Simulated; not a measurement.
# NiF3: a trial structure relaxed

Aim: relax NiF3 from this start, structure listed in a database for this formula (R-3c, No. 167), and see where it ends.

Method: DFT PBE, scalar-relativistic, plane waves, PAW.

### Step 1. The system as given

Symmetry: R-3c, No. 167, trigonal system. The conventional cell has a = 4.767 Å, b = 4.767 Å, c = 12.907 Å, α = 90.00°, β = 90.00°, γ = 120.00°. Ni (site symmetry -3) has 6 F at 1.86 Å as nearest neighbours. Around F (site symmetry 2) lie 2 Ni at 1.86 Å.

Coordinates:

```
CELL_PARAMETERS angstrom
2.38333 1.37602 4.30230
-2.38333 1.37602 4.30230
0.00000 -2.75203 4.30230
ATOMIC_POSITIONS crystal
Ni 0.00000 0.00000 0.00000
Ni 0.50000 0.50000 0.50000
F 0.25000 0.61579 0.88421
F 0.61579 0.88421 0.25000
F 0.88421 0.25000 0.61579
F 0.75000 0.38421 0.11579
F 0.38421 0.11579 0.75000
F 0.11579 0.75000 0.38421
```

### Step 2. A first look at the start

The input, input.yaml:

```yaml
crystal:
  lattice:
    - [2.3833283388, 1.376015258, 4.3022965455]
    - [-2.3833283388, 1.376015258, 4.3022965455]
    - [0.0, -2.752030516, 4.3022965455]
  atoms:
    - { symbol: Ni, position: [0.0, 0.0, 0.0], spin: 2.0 }
    - { symbol: Ni, position: [0.5, 0.5, 0.5], spin: 2.0 }
    - { symbol: F, position: [0.25, 0.61578837, 0.88421163] }
    - { symbol: F, position: [0.61578837, 0.88421163, 0.25] }
    - { symbol: F, position: [0.88421163, 0.25, 0.61578837] }
    - { symbol: F, position: [0.75, 0.38421163, 0.11578837] }
    - { symbol: F, position: [0.38421163, 0.11578837, 0.75] }
    - { symbol: F, position: [0.11578837, 0.75, 0.38421163] }
basis:
  ecutwfc: 420
kpoints:
  mp_grid: { grid: [6, 6, 6] }
hamiltonian:
  xc: pbe
scf:
  occupations: { method: gaussian, width: 0.1 }
  lower_state_search: "off"
output:
  forces: true
  stress: true
  eigenvalues: true
  populations: true
magnetization:
  spin_polarized: true
```

Started as:

```bash
dft run input.yaml --threads 1 --pin off --max-ram 2560MiB --backend cpu --events-out ev --progress --plain --runs-dir out
```

The program printed, cut to the lines that bear on the results:

```text
Warning: RAYON_NUM_THREADS=1 ignored (pool sized by the plan → 1); use --threads N
[...]
Pseudopotentials: kind: paw
Pseudopotential: Ni, paw, valence charge 18, recommended cutoff 420 eV (normal), Ni.paw
Pseudopotential: F, paw, valence charge 7, recommended cutoff 420 eV (normal), F.paw
Functional definition: PBE
[...]
Crystal: 8 atoms, lattice volume = 84.656 Å³
Basis set: ecut = 420 eV, 1629 PW (Γ), exchange–correlation on 72×72×72 points (8 copies of the dense FFT grid, shifted against one another)
Bands: 50, of which v1, the nominal top of the filled ones, is band 39 counted from 1 (38 counted from 0)
Symmetry: 12 space group operations
Space group: R-3c (ITA 167), of the structure as read, at distance tolerance 4.4e-5 Å
[...]
  atom   6  F     -0.09809752     0.16990989    -0.00000000
  atom   7  F      0.19619504     0.00000000     0.00000000
  atom   8  F     -0.09809752    -0.16990989     0.00000000
[...]
--- Stress (GPa, compression-positive) ---
        6.807542      -0.000000      -0.000000
        0.000000       6.807542      -0.000000
        0.000000      -0.000000       6.625684
  P = ⅓ Tr σ = 6.7469 GPa (67.469 kbar)
--- Band table (eV; the first three rows and the last of 64) ---
[...]
--- Löwdin populations: 8 sites ---
  site symbol       q [e]    m [muB]
     0     Ni     16.5292     0.7846
     1     Ni     16.5292     0.7846
     2      F      7.4567     0.0704
     3      F      7.4567     0.0704
     4      F      7.4567     0.0704
     5      F      7.4567     0.0704
     6      F      7.4567     0.0704
     7      F      7.4567     0.0704
  spilling = 0.002583 (of n_electrons = 78.000000)
```

Run time: 22 s. Hardware: 1 thread of Intel Xeon Platinum 8375C at 2.90GHz (Ice Lake), shared host; peak memory 0.53 GiB.

Site by site:

| atom | moment in the atom's sphere (μB) | Löwdin electrons |
| --- | --- | --- |
| Ni1 | 0.80 | 16.53 |
| Ni2 | 0.80 | 16.53 |
| F3 | 0.05 | 7.46 |
| F4 | 0.05 | 7.46 |
| F5 | 0.05 | 7.46 |
| F6 | 0.05 | 7.46 |
| F7 | 0.05 | 7.46 |
| F8 | 0.05 | 7.46 |

The Löwdin counts miss 0.20 of the 78 electrons, which the atomic orbitals do not span, so they are no charges.

Read-out: pressure 6.7 GPa, largest force 0.20 eV/Å, gap on this mesh none (metal). Stress or forces are large, so a loose relaxation on a coarse mesh comes first.

### Step 3. Coarse relaxation

input.yaml: that of step 2 with these lines changed.

```diff
@@ -6,4 +6,4 @@
   atoms:
-    - { symbol: Ni, position: [0.0, 0.0, 0.0], spin: 2.0 }
-    - { symbol: Ni, position: [0.5, 0.5, 0.5], spin: 2.0 }
+    - { symbol: Ni, position: [0.0, 0.0, 0.0], spin: 0.88 }
+    - { symbol: Ni, position: [0.5, 0.5, 0.5], spin: 0.88 }
     - { symbol: F, position: [0.25, 0.61578837, 0.88421163] }
@@ -30 +30,6 @@
   spin_polarized: true
+relax:
+  adjacent_minimum: "off"
+  f_tol: 0.04
+  max_steps: 70
+  cell: { stress_tol: 0.4 }
```

Started as:

```bash
dft run input.yaml --threads 1 --pin off --max-ram 2560MiB --backend cpu --events-out ev --progress --plain --runs-dir out
```

The program printed:

```text
Warning: RAYON_NUM_THREADS=1 ignored (pool sized by the plan → 1); use --threads N
Engine: dft, x86_64-unknown-linux-gnu
[... 4 set-up lines as earlier in the session ...]
  parameter kappa = 0.804
  parameter beta = 0.06672455060314922
  exchange = pbe_x(kappa = kappa, mu = beta*pi^2/3)
  correlation = pbe_c(beta = beta)
Crystal: 8 atoms, lattice volume = 84.656 Å³
Basis set: ecut = 420 eV, 1629 PW (Γ), exchange–correlation on 72×72×72 points (8 copies of the dense FFT grid, shifted against one another)
Bands: 48, of which v1, the nominal top of the filled ones, is band 39 counted from 1 (38 counted from 0)
[... 2 set-up lines as earlier in the session ...]
Magnetic group: BNS 167.103 (UNI 1333), of the structure as read, at distance tolerance 4.4e-5 Å
k-points: 32 of 216
Non-local potential: Ni, projectors of the file, l = 0: 3, l = 1: 2, l = 2: 3, l = 3: 1
Non-local potential: F, projectors of the file, l = 0: 2, l = 1: 2, l = 2: 1
PAW form: soft (Blöchl's): semilocal exchange-correlation on the pseudo side does not see the compensation charge
PAW one-centre angular grid: Ni, 590 points (default); XC on 64 Gauss nodes
PAW one-centre angular grid: F, 110 points (default); XC on 64 Gauss nodes
Initial density: superposition of atomic densities (chi_scale 0.1, normalization cell, long waves kept (reshape's long-wave potential 0.05 eV rms))
Starting moments: Σ|m| = 1.76 μB on 2 of 8 sites
Initial wavefunctions: pseudopotential atomic-orbital guess
Functional: x = pbe(κ = 0.804, μ = 0.2195149727645171), c = pbe(β = 0.06672455060314922)
SCF iter   1: F=—  HF=-16558.803242 eV  |F-HF|=—  |Δ(HF+E_count)|=         —  Δρ=3.29e-1 (↑2.15e-1 ↓3.29e-1)  dr2=1.96e2  dr2_m=2.78e0  M=0.528 μB ∫|m|=0.540 μB  β_m=0.30  ethr=3.10e-3  ⟨swp⟩=6.2  Hψ=12238  notcnv=0  defer=6
preconditioner: auto → Kerker (q_TF=auto, 2.691 Å⁻¹)  [metal: Δε(μ)=0.005 eV  Ē_g=16.711 eV  σ=0.100 eV  W_gap=0.03  n_scr=26 (ndim 8)  ℏωp=31.8 eV  f_vac=0.092  D(μ)=24.73/eV (n_scr^D=548)]
spin=Collinear: Kerker preconditioning applied to the charge; magnetization (m = ρ↑ − ρ↓) channel mixes plain (no charge-response kernel on spin).
SCF iter   2: F=—  HF=-16527.069766 eV  |F-HF|=—  |Δ(HF+E_count)|=    3.17e1  Δρ=6.69e-2 (↑6.68e-2 ↓6.69e-2)  dr2=3.36e0  dr2_m=1.12e-1  M=1.183 μB ∫|m|=1.188 μB  β_m=0.30  ethr=3.10e-3  ⟨swp⟩=4.0  Hψ=8512  notcnv=0  defer=86
SCF iter   3: F=—  HF=-16525.669010 eV  |F-HF|=—  |Δ(HF+E_count)|=    1.40e0  Δρ=4.52e-2 (↑3.79e-2 ↓4.52e-2)  dr2=3.11e0  dr2_m=7.95e-2  M=1.199 μB ∫|m|=1.206 μB  β_m=0.30  ethr=3.10e-3  ⟨swp⟩=3.0  Hψ=6487  notcnv=0  defer=185
SCF iter   4: F=—  HF=-16526.107458 eV  |F-HF|=—  |Δ(HF+E_count)|=   4.38e-1  Δρ=5.03e-2 (↑3.00e-2 ↓5.03e-2)  dr2=2.49e0  dr2_m=4.04e-1  M=1.772 μB ∫|m|=1.782 μB  β_m=1.00  ethr=3.10e-3  ⟨swp⟩=3.2  Hψ=6414  notcnv=0  defer=179
SCF iter   5: F=—  HF=-16525.466068 eV  |F-HF|=—  |Δ(HF+E_count)|=   6.41e-1  Δρ=2.58e-2 (↑1.72e-2 ↓2.58e-2)  dr2=8.86e-1  dr2_m=4.03e-2  M=1.983 μB ∫|m|=2.005 μB  β_m=1.00  ethr=3.10e-3  ⟨swp⟩=2.1  Hψ=3894  notcnv=0  defer=170
SCF iter   6: F=—  HF=-16525.398534 eV  |F-HF|=—  |Δ(HF+E_count)|=   6.75e-2  Δρ=5.68e-3 (↑4.54e-3 ↓5.68e-3)  dr2=5.41e-2  dr2_m=1.39e-3  M=1.998 μB ∫|m|=2.030 μB  β_m=0.30  ethr=1.14e-3  ⟨swp⟩=2.4  Hψ=4616  notcnv=0  defer=170
Mixer restart at iter 6: flushing history
spin-set hold released at iteration 6 (site moments contracting): the magnetisation degrees of freedom join the quasi-Newton model from the next iteration; the mixer history was flushed
SCF iter   7: F=—  HF=-16525.475944 eV  |F-HF|=—  |Δ(HF+E_count)|=   7.74e-2  Δρ=5.26e-3 (↑3.71e-3 ↓5.26e-3)  dr2=4.47e-2  dr2_m=1.27e-3  M=2.000 μB ∫|m|=2.037 μB  β_m=0.65  ethr=6.93e-5  ⟨swp⟩=2.0  Hψ=3770  notcnv=0  defer=170
SCF iter   8: F=—  HF=-16525.575895 eV  |F-HF|=—  |Δ(HF+E_count)|=   1.00e-1  Δρ=6.20e-3 (↑6.20e-3 ↓5.35e-3)  dr2=7.64e-2  dr2_m=7.90e-4  M=2.000 μB ∫|m|=2.050 μB  β_m=0.59  ethr=5.73e-5  ⟨swp⟩=2.0  Hψ=5710  notcnv=0  defer=170
SCF iter   9: F=—  HF=-16525.572636 eV  |F-HF|=—  |Δ(HF+E_count)|=   3.26e-3  Δρ=1.54e-3 (↑1.54e-3 ↓1.34e-3)  dr2=4.09e-3  dr2_m=1.13e-3  M=2.000 μB ∫|m|=2.058 μB  β_m=0.79  ethr=5.73e-5  ⟨swp⟩=2.4  Hψ=6096  notcnv=0  defer=187
SCF iter  10: F=—  HF=-16525.575312 eV  |F-HF|=—  |Δ(HF+E_count)|=   2.68e-3  Δρ=6.05e-4 (↑5.84e-4 ↓6.05e-4)  dr2=1.60e-3  dr2_m=1.16e-5  M=2.000 μB ∫|m|=2.060 μB  β_m=0.82  ethr=5.24e-6  ⟨swp⟩=2.6  Hψ=4967  notcnv=0  defer=187
SCF iter  11: F=—  HF=-16525.575590 eV  |F-HF|=—  |Δ(HF+E_count)|=   2.78e-4  Δρ=3.24e-4 (↑3.24e-4 ↓1.89e-4)  dr2=1.74e-4  dr2_m=6.60e-6  M=2.000 μB ∫|m|=2.061 μB  β_m=0.91  ethr=2.05e-6  ⟨swp⟩=2.0  Hψ=4120  notcnv=0  defer=187
SCF iter  12: F=—  HF=-16525.575690 eV  |F-HF|=—  |Δ(HF+E_count)|=   1.00e-4  Δρ=1.09e-4 (↑1.09e-4 ↓6.45e-5)  dr2=1.65e-5  dr2_m=1.37e-6  M=2.000 μB ∫|m|=2.060 μB  β_m=0.96  ethr=2.23e-7  ⟨swp⟩=2.0  Hψ=4273  notcnv=0  defer=187
SCF iter  13: F=—  HF=-16525.575668 eV  |F-HF|=—  |Δ(HF+E_count)|=   2.22e-5  Δρ=6.47e-5 (↑4.41e-5 ↓6.47e-5)  dr2=6.65e-6  dr2_m=2.13e-7  M=2.000 μB ∫|m|=2.060 μB  β_m=0.98  ethr=2.11e-8  ⟨swp⟩=2.0  Hψ=4400  notcnv=0  defer=187
SCF iter  14: F=—  HF=-16525.575668 eV  |F-HF|=—  |Δ(HF+E_count)|=   5.62e-7  Δρ=2.39e-5 (↑2.06e-5 ↓2.39e-5)  dr2=1.06e-6  dr2_m=1.95e-8  M=2.000 μB ∫|m|=2.060 μB  β_m=0.94  ethr=8.52e-9  ⟨swp⟩=1.0  Hψ=2837  notcnv=0  defer=187
iter 15 did not close the SCF: its close was put off until two iterations running show no level that it waits for move by more than its bar (scf_convergence_deferred on its scf_iter line)
SCF iter  15: F=-16525.575668 eV  HF=-16525.575668 eV  |F-HF|=7.12e-9  |Δ(HF+E_count)|=   1.91e-8  Δρ=3.39e-6 (↑1.64e-6 ↓3.39e-6)  dr2=1.07e-8  dr2_m=2.07e-9  M=2.000 μB ∫|m|=2.060 μB  β_m=0.97  ethr=1.28e-10  ⟨swp⟩=10.5  Hψ=14905  notcnv=0
iter 16 did not close the SCF: its close was put off until two iterations running show no level that it waits for move by more than its bar (scf_convergence_deferred on its scf_iter line)
SCF iter  16: F=-16525.575668 eV  HF=-16525.575668 eV  |F-HF|=7.28e-12  |Δ(HF+E_count)|=   1.15e-8  Δρ=1.50e-6 (↑7.19e-7 ↓1.50e-6)  dr2=2.07e-9  dr2_m=3.34e-10  M=2.000 μB ∫|m|=2.060 μB  β_m=0.98  ethr=1.37e-11  ⟨swp⟩=2.0  Hψ=9190  notcnv=0
SCF iter  17: F=-16525.575668 eV  HF=-16525.575668 eV  |F-HF|=1.82e-11  |Δ(HF+E_count)|=  9.02e-10  Δρ=3.75e-7 (↑2.77e-7 ↓3.75e-7)  dr2=6.24e-11  dr2_m=1.61e-11  M=2.000 μB ∫|m|=2.060 μB  ethr=2.66e-12  ⟨swp⟩=1.9  Hψ=7629  notcnv=0
SCF 1 converged in 17 iterations: F = -16525.575668 eV  dr2 = 6.24e-11
relax step   1: F+E_penalty+E_count = -16525.57566815 eV  Δ(F+E_penalty+E_count) = +0.000e0 eV  max|allowed force component| = 1.962e-1 eV/Å  Δτ_max = 0.0000 Å  P = +6.747 GPa  Ω = 84.656 Å³  (17 SCF iters, dr2 threshold 1.00e-7 eV, accepted)
[... 16 lines left out ...]
relax step   2: F+E_penalty+E_count = -16525.62347536 eV  Δ(F+E_penalty+E_count) = -4.781e-2 eV  max|allowed force component| = 1.093e-1 eV/Å  Δτ_max = 0.0234 Å  P = +3.070 GPa  Ω = 87.431 Å³  energy of the carried Pulay correction = -1.571e-2 eV  (8 SCF iters, dr2 threshold 8.00e-7 eV, accepted)
[... 14 lines left out ...]
relax step   3: F+E_penalty+E_count = -16525.62897026 eV  Δ(F+E_penalty+E_count) = -5.495e-3 eV  max|allowed force component| = 2.820e-2 eV/Å  Δτ_max = 0.0106 Å  P = +0.287 GPa  Ω = 89.436 Å³  energy of the carried Pulay correction = -2.674e-2 eV  (8 SCF iters, dr2 threshold 8.00e-7 eV, accepted)
[... 10 lines left out ...]
relax step   4: F+E_penalty+E_count = -16525.66844588 eV  Δ(F+E_penalty+E_count) = -3.948e-2 eV  max|allowed force component| = 2.746e-2 eV/Å  Δτ_max = 0.0000 Å  P = +1.120 GPa  Ω = 89.436 Å³  stress off target by 1.21e0 GPa  SCF on the basis re-selected at this cell (its energy is not comparable with the rows above)  (6 SCF iters)
[... 13 lines left out ...]
relax step   5: F+E_penalty+E_count = -16525.66632531 eV  Δ(F+E_penalty+E_count) = +2.121e-3 eV  max|allowed force component| = 2.465e-3 eV/Å  Δτ_max = 0.0090 Å  P = +0.174 GPa  Ω = 90.447 Å³  energy of the carried Pulay correction = -5.679e-3 eV  (7 SCF iters, dr2 threshold 8.00e-7 eV, accepted)
[... 8 lines left out ...]
relax step   6: F+E_penalty+E_count = -16525.67190020 eV  Δ(F+E_penalty+E_count) = -5.575e-3 eV  max|allowed force component| = 2.456e-3 eV/Å  Δτ_max = 0.0000 Å  P = +0.223 GPa  Ω = 90.447 Å³  stress off target by 2.84e-1 GPa  SCF on the basis re-selected at this cell (its energy is not comparable with the rows above)  (5 SCF iters)
basis re-selected at this cell: Δ(F+E_penalty+E_count) = -5.575e-3 eV, ΔP = +0.049 GPa vs the last step (what re-selecting the basis moved, of the pressure what is left beyond the Pulay correction that the steps carried, after the strain that the cell walked since its last selection, with what the two solves' SCF thresholds leave and, on support functions, any second-order correction that the steps lacked; it is no measure of the basis error at this ecutwfc). This SCF's stress stands 2.84e-1 GPa from its target on what of the cell is left free (relax.cell.stress_tol is 4.00e-1 GPa) and its largest allowed force component is 2.46e-3 eV/Å (relax.f_tol is 4.00e-2 eV/Å): within both
SCF converged after 5 iterations
Magnetization: 2.0000 μB (40.0000 up, 38.0000 down)
Absolute magnetization: 2.0707 μB (∫|ρ↑−ρ↓|, with the PAW one-centre terms)
Spin contamination: 0.0829 ħ² per cell (⟨S²⟩ above its minimum at these occupations)
Per-site moments (μB) at R_I (Å): [(0.8065208254021432, 0.7782704105649169), (0.806520825402142, 0.778270410564917), (0.050534329316467584, 0.7782704105649175), (0.05053432931646751, 0.7782704105649173), (0.050534329316467744, 0.7782704105649174), (0.05053432931646759, 0.7782704105649171), (0.05053432931646763, 0.7782704105649169), (0.05053432931646753, 0.778270410564917)]
Free energy (F): -16525.671900 eV
Harris-Foulkes:  -16525.671899 eV  (|F-HF|=7.99e-7)
Internal energy: -16525.662266 eV  (E = F + TS)
E sigma→0 (E₀):  -16525.667083 eV
Entropy (-TS):   -0.009635 eV (-1.204 meV/atom)
Fermi energy:    4.030204 eV
--- Per-component energies (eV) ---
  E_band       = -1294.130452
  E_kinetic    = 1776.550700
  E_local      = -13467.687718  (includes V_loc(G=0)·N_el)
  E_nonlocal   = 1704.686682
  E_hartree    = 5465.843729
  E_xc         = -640.298797
  E_vxc        = -821.613163  (∫ρ·V_xc dr)
  E_paw        = -4447.552738  (= ΣΔE_a)
  E_vpaw       = -1417.769223  (= ΣTr[D̂ρ^β])
  E_aug_tail   = 0.012437  (compensation charges beyond the density's cutoff)
  E_ewald      = -6917.216560
  E_smearing   = -0.009635  (= −TS)
  E_closure    = 0.000000  (closes the sum)
  Σ components = -16525.671900   (vs F -16525.671900, Δ=0.00e0)
--- Forces (eV/Å), atoms counted from 1 ---
  atom   1  Ni     0.00000000     0.00000000     0.00000000
  atom   2  Ni     0.00000000     0.00000000    -0.00000000
  atom   3  F      0.00122775    -0.00212653    -0.00000000
  atom   4  F     -0.00245551    -0.00000000     0.00000000
  atom   5  F      0.00122775     0.00212653    -0.00000000
  atom   6  F     -0.00122775     0.00212653     0.00000000
  atom   7  F      0.00245551    -0.00000000    -0.00000000
  atom   8  F     -0.00122775    -0.00212653     0.00000000
  max |Σ_I F_I| component: 8.67e-19 eV/Å
--- Stress (GPa, compression-positive) ---
        0.283584      -0.000000       0.000000
       -0.000000       0.283584      -0.000000
        0.000000      -0.000000       0.101646
  P = ⅓ Tr σ = 0.2229 GPa (2.229 kbar)
--- Band table (eV; the first three rows and the last of 64) ---
  k-point 0 ↑: bands = ["-100.5099", "-100.5097", "-60.8641", "-60.8641", "-60.8624", "-60.8624", "-60.8287", "-60.8267", "-18.8248", "-17.8848", "-17.8483", "-17.8483", "-17.8425", "-17.8425", "-2.7846", "-2.1837", "-2.1837", "-1.1334", "-1.1334", "-1.1308", "-1.1308", "-0.9905", "-0.7037", "0.8732", "1.1081", "1.4210", "1.4210", "1.6348", "1.6348", "1.8610", "1.8610", "1.9948", "1.9948", "2.0197", "2.1889", "2.6921", "2.6921", "3.2696", "3.3795", "3.3795", "5.2449", "5.2449", "10.5784", "16.5536", "17.8662", "17.9213", "18.0663", "18.1645"]
[... 3 lines left out ...]
--- Relaxed structure (4 steps of the walk, 4 accepted, 2 SCFs on fresh bases) ---
  F+E_penalty+E_count = -16525.67190020 eV   max|allowed force component| = 2.456e-3 eV/Å   (the final SCF, on the basis selected at the relaxed cell)
  cell:  # Å, volume = 90.4465 Å³
    - [2.450306638760624, 1.414685197485573, 4.348708988829042]
    - [-2.450306638760624, 1.414685197485573, 4.348708988829042]
    - [1.0060498023687099e-33, -2.829370394971146, 4.348708988829042]
  atoms:
    - { symbol: Ni, position: [8.583038580521959e-20, 1.7681257695567897e-19, -2.626429627608986e-19] }
    - { symbol: Ni, position: [0.4999999999999999, 0.4999999999999999, 0.4999999999999999] }
    - { symbol: F, position: [0.2499999999999999, 0.6248070976539045, 0.8751929023460954] }
    - { symbol: F, position: [0.6248070976539045, 0.8751929023460954, 0.2499999999999999] }
    - { symbol: F, position: [0.8751929023460954, 0.2499999999999999, 0.6248070976539045] }
    - { symbol: F, position: [0.75, 0.37519290234609537, 0.12480709765390446] }
    - { symbol: F, position: [0.37519290234609526, 0.12480709765390458, 0.7499999999999999] }
    - { symbol: F, position: [0.12480709765390452, 0.7499999999999999, 0.3751929023460953] }
--- Löwdin populations: 8 sites ---
  site symbol       q [e]    m [muB]
     0     Ni     16.5220     0.7957
     1     Ni     16.5220     0.7957
     2      F      7.4592     0.0667
     3      F      7.4592     0.0667
     4      F      7.4592     0.0667
     5      F      7.4592     0.0667
     6      F      7.4592     0.0667
     7      F      7.4592     0.0667
  spilling = 0.002577 (of n_electrons = 78.000000)
```

Wall time 99 s (1 thread of Intel Xeon Platinum 8375C at 2.90GHz (Ice Lake), shared host); peak memory 0.56 GiB.

Relaxation path:

| step | E - E(step 1) (eV/cell) | largest force component (eV/Å) | pressure (GPa) | volume (Å³) |
| --- | --- | --- | --- | --- |
| 1 | 0.0000 | 0.1962 | 6.75 | 84.66 |
| 2 | -0.0478 | 0.1093 | 3.07 | 87.43 |
| 3 | -0.0533 | 0.0282 | 0.29 | 89.44 |
| 4 | -0.0928 | 0.0275 | 1.12 | 89.44 |
| 5 | -0.0907 | 0.0025 | 0.17 | 90.45 |
| 6 | -0.0962 | 0.0025 | 0.22 | 90.45 |

Step 1 is the start. Steps 4, 6 each repeat the geometry before them on a plane-wave basis chosen anew, so the energy can jump there without any move. The walk judges its steps with a correction for the finite basis (Pulay term) that this column leaves out, so accepted steps can climb here and lower ones be refused.

Lengths and angles in the start's conventional setting:

|  | before | after | change |
| --- | --- | --- | --- |
| a (Å) | 4.767 | 4.901 | +2.8 % |
| b (Å) | 4.767 | 4.901 | +2.8 % |
| c (Å) | 12.907 | 13.046 | +1.1 % |
| volume (Å³/atom) | 10.58 | 11.31 | +6.8 % |
| shortest distance (Å) | 1.860 | 1.887 | +1.4 % |
| space group (0.01 Å) | R-3c | R-3c | same |

The run keeps the 12 symmetry operations of the start, so it could not have lowered the symmetry.

Site by site:

| atom | moment in the atom's sphere (μB) | Löwdin electrons |
| --- | --- | --- |
| Ni1 | 0.81 | 16.52 |
| Ni2 | 0.81 | 16.52 |
| F3 | 0.05 | 7.46 |
| F4 | 0.05 | 7.46 |
| F5 | 0.05 | 7.46 |
| F6 | 0.05 | 7.46 |
| F7 | 0.05 | 7.46 |
| F8 | 0.05 | 7.46 |

The Löwdin counts miss 0.20 of the 78 electrons, which the atomic orbitals do not span, so they are no charges.

(Continued in part 2 of 3.)
